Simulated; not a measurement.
Geometry optimisation, DFT PBE-D3(BJ), scalar-relativistic, plane waves, PAW.

Input file:

```yaml
crystal:
  lattice:
    - [6.358283, 0.0, 0.0]
    - [0.0, 6.358283, 0.0]
    - [0.0, 0.0, 17.768713]
  atoms:
    - { symbol: Li, position: [0.50000003, 0.0, 0.0562787] }
    - { symbol: Ag, position: [0.25000002, 0.75000005, 0.32465562] }
    - { symbol: Ag, position: [0.25000002, 0.25000002, 0.32465562] }
    - { symbol: Ge, position: [0.0, 0.0, 0.0562787] }
    - { symbol: Li, position: [0.50000003, 0.50000003, 0.23519665] }
    - { symbol: Ag, position: [0.25000002, 0.25000002, 0.14573767] }
    - { symbol: Ag, position: [0.25000002, 0.75000005, 0.14573767] }
    - { symbol: Ge, position: [0.0, 0.50000003, 0.23519665] }
    - { symbol: Li, position: [0.0, 0.0, 0.23519665] }
    - { symbol: Ag, position: [0.75000005, 0.75000005, 0.14573767] }
    - { symbol: Ag, position: [0.75000005, 0.25000002, 0.14573767] }
    - { symbol: Ge, position: [0.50000003, 0.0, 0.23519665] }
    - { symbol: Li, position: [0.0, 0.50000003, 0.0562787] }
    - { symbol: Ag, position: [0.75000005, 0.25000002, 0.32465562] }
    - { symbol: Ag, position: [0.75000005, 0.75000005, 0.32465562] }
    - { symbol: Ge, position: [0.50000003, 0.50000003, 0.0562787] }
    - { symbol: F, position: [0.50000003, 0.25000002, 0.40006908] }
    - { symbol: H, position: [0.91666673, 0.08333334, 0.38149711] }
basis:
  ecutwfc: 420.0
kpoints:
  mp_grid: { grid: [3, 3, 1] }
hamiltonian:
  xc: pbe
  dispersion: d3bj
scf:
  occupations: { method: gaussian, width: 0.1 }
  lower_state_search: "off"
relax:
  f_tol: 0.03
  max_steps: 60
  adjacent_minimum: "off"
  constraints: [{ sites: [0, 3, 12, 15] }]
```

Run as:

```bash
$ dft run input.yaml --threads 4 --pin off --max-ram 10240MiB --backend cpu --events-out ev --progress --plain --runs-dir out
```

Problem. Where does it end, and by what steps?

Solution. The forces met the threshold. Limits of this set-up: coarse k mesh, thin slab, slab without dipole correction, a typed lattice constant that wasn't relaxed here. After 10 steps the energy has fallen by 0.824 eV; H18 moved furthest, 1.00 Å. Joined: Ag15–H18 (2.58 → 1.83 Å).

| step | energy less start (eV) | largest force component (eV/Å) | accepted |
| --- | --- | --- | --- |
| 0 | 0.0000 | 1.577 | yes |
| 1 | -0.3830 | 0.533 | yes |
| 2 | -0.5486 | 0.448 | yes |
| 3 | -0.6557 | 0.352 | yes |
| 4 | -0.7301 | 0.167 | yes |
| 5 | -0.7813 | 0.113 | yes |
| 6 | -0.7955 | 0.215 | yes |
| 7 | -0.8051 | 0.121 | yes |
| 8 | -0.8195 | 0.041 | yes |
| 9 | -0.8234 | 0.032 | yes |
| 10 | -0.8241 | 0.018 | yes |

```xyz
18
Lattice="6.3583 0.0000 0.0000 0.0000 6.3583 0.0000 0.0000 0.0000 17.7687" Properties=species:S:1:pos:R:3
Li 3.179 0.000 1.000
Ag 1.662 4.698 5.611
Ag 1.556 1.748 5.756
Ge 0.000 0.000 1.000
Li 3.239 3.142 4.077
Ag 1.581 1.582 2.549
Ag 1.567 4.752 2.506
Ge -0.049 3.094 4.208
Li -0.061 0.063 4.231
Ag 4.775 4.783 2.497
Ag 4.751 1.550 2.482
Ge 3.151 -0.012 4.141
Li 0.000 3.179 1.000
Ag 4.833 1.771 5.937
Ag 4.797 4.692 5.737
Ge 3.179 3.179 1.000
F 3.070 1.450 7.286
H 5.496 0.005 6.001
```

Whether the end is a true minimum wasn't checked by a vibrational analysis.

Run time: 77 s on 4 threads of Intel(R) Xeon(R) Platinum 8488C (Sapphire Rapids), with other jobs on the host, peak memory 2.1 GiB.
